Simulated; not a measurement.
# Sc2GaN2: one candidate of a structure search

Where does this trial cell of Sc2GaN2 go when cell and atoms are let free?

Method: DFT PBE, scalar-relativistic, plane waves, PAW.

### 1 The starting structure

The structure is tetragonal, space group I4/mmm (No. 139). The conventional cell has a = 3.542 Å, b = 3.542 Å, c = 11.591 Å, α = 90.00°, β = 90.00°, γ = 90.00°. Around Sc (site symmetry 4mm) lie 5 N at 2.31 to 2.52 Å. Ga (site symmetry 4/mmm) is surrounded by 2 N at 1.58 Å. 

As a file:

```
CELL_PARAMETERS angstrom
-1.77086 1.77086 5.79534
1.77086 -1.77086 5.79534
1.77086 1.77086 -5.79534
ATOMIC_POSITIONS crystal
Sc 0.66364 0.66364 0.00000
Sc 0.33636 0.33636 0.00000
Ga 0.00000 0.00000 0.00000
N 0.86335 0.86335 0.00000
N 0.13665 0.13665 0.00000
```

Recipe of the guess: species swapped into a database cell of Cs2HgO2 (I4/mmm, No. 139), with Sc on the Cs sites, Ga on the Hg sites and N on the O sites. Its size is a rough estimate.

### 2 A first look at the guess

The input, input.yaml:

```yaml
crystal:
  lattice:
    - [-1.77086269, 1.77086269, 5.79534286]
    - [1.77086269, -1.77086269, 5.79534286]
    - [1.77086269, 1.77086269, -5.79534286]
  atoms:
    - { symbol: Sc, position: [0.66364276, 0.66364276, 0.0] }
    - { symbol: Sc, position: [0.33635724, 0.33635724, 0.0] }
    - { symbol: Ga, position: [0.0, 0.0, 0.0] }
    - { symbol: "N", position: [0.86334896, 0.86334896, 0.0] }
    - { symbol: "N", position: [0.13665104, 0.13665104, 0.0] }
basis:
  ecutwfc: 420
kpoints:
  mp_grid: { grid: [6, 6, 6] }
hamiltonian:
  xc: pbe
scf:
  occupations: { method: gaussian, width: 0.1 }
  lower_state_search: "off"
output:
  forces: true
  stress: true
  eigenvalues: true
```

Launch:

```sh
$ dft run input.yaml --threads 1 --pin off --max-ram 2560MiB --backend cpu --events-out ev --progress --plain --runs-dir out
```

The log of the run (excerpt; [...] marks lines left out):

```text
[...]
SCF converged after 8 iterations
Free energy (F): -8824.569229 eV
[...]
E sigma→0 (E₀):  -8824.562976 eV
Entropy (-TS):   -0.012505 eV (-2.501 meV/atom)
Fermi energy:    11.582820 eV
[...]
--- Forces (eV/Å), atoms counted from 1 ---
  atom   1  Sc     0.00000000    -0.00000000     0.19448224
  atom   2  Sc    -0.00000000     0.00000000    -0.19448224
  atom   3  Ga    -0.00000000     0.00000000     0.00000000
  atom   4  N     -0.00000000    -0.00000000   -11.44695486
  atom   5  N     -0.00000000    -0.00000000    11.44695486
[...]
--- Stress (GPa, compression-positive) ---
      -18.050215       0.000000      -0.000000
        0.000000     -18.050215       0.000000
        0.000000       0.000000      58.859627
  P = ⅓ Tr σ = 7.5864 GPa (75.864 kbar)
--- Band table (eV; the first three rows and the last of 30) ---
[...]
```

Wall time 2 s (1 thread of Intel Xeon Gold 6455B (Sapphire Rapids), shared host); peak memory 0.4 GiB.

Read-out: pressure 7.6 GPa, largest force 11.45 eV/Å, gap on this mesh none (metal). A cheap, loose relaxation comes first.

### 3 Spin check on a coarse mesh

Edit input.yaml of step 2 so:

```diff
@@ -9,4 +9,4 @@
     - { symbol: Ga, position: [0.0, 0.0, 0.0] }
-    - { symbol: "N", position: [0.86334896, 0.86334896, 0.0] }
-    - { symbol: "N", position: [0.13665104, 0.13665104, 0.0] }
+    - { symbol: "N", position: [0.86334896, 0.86334896, 0.0], spin: 1.0 }
+    - { symbol: "N", position: [0.13665104, 0.13665104, 0.0], spin: 1.0 }
 basis:
@@ -24 +24,4 @@
   eigenvalues: true
+  populations: true
+magnetization:
+  spin_polarized: true
```

Launch:

```sh
$ dft run input.yaml --threads 1 --pin off --max-ram 2560MiB --backend cpu --events-out ev --progress --plain --runs-dir out
```

The log of the run (excerpt; [...] marks lines left out):

```text
[...]
SCF converged after 16 iterations
Magnetization: -0.0000 μB (22.5000 up, 22.5000 down)
Absolute magnetization: 0.0000 μB (∫|ρ↑−ρ↓|, with the PAW one-centre terms)
Spin contamination: 0.0000 ħ² per cell (⟨S²⟩ above its minimum at these occupations)
[...]
        0.000000     -18.050387       0.000000
        0.000000      -0.000000      58.859435
  P = ⅓ Tr σ = 7.5862 GPa (75.862 kbar)
--- Band table (eV; the first three rows and the last of 60) ---
[...]
--- Löwdin populations: 5 sites ---
  site symbol       q [e]    m [muB]
     0     Sc     10.1338    -0.0000
     1     Sc     10.1338    -0.0000
     2     Ga     12.8445    -0.0000
     3      N      5.8397    -0.0000
     4      N      5.8397    -0.0000
  spilling = 0.004632 (of n_electrons = 45.000000)
```

Run time: 6.7 s. Hardware: 1 thread of Intel Xeon Gold 6455B (Sapphire Rapids), shared host; peak memory 0.45 GiB.

Per atom:

```tsv
atom	Löwdin electrons
Sc1	10.13
Sc2	10.13
Ga3	12.84
N4	5.84
N5	5.84
```

The Löwdin counts miss 0.21 of the 45 electrons, which the atomic orbitals do not span, so they are no charges.

The same cell is solved with trial moments on N. The largest site moment that stays is 0.00 μB and the cell's total 0.00 μB. The workflow keeps spin only above 0.25 μB on a site, so the next run goes without spin.

(Continued in part 2 of 3.)
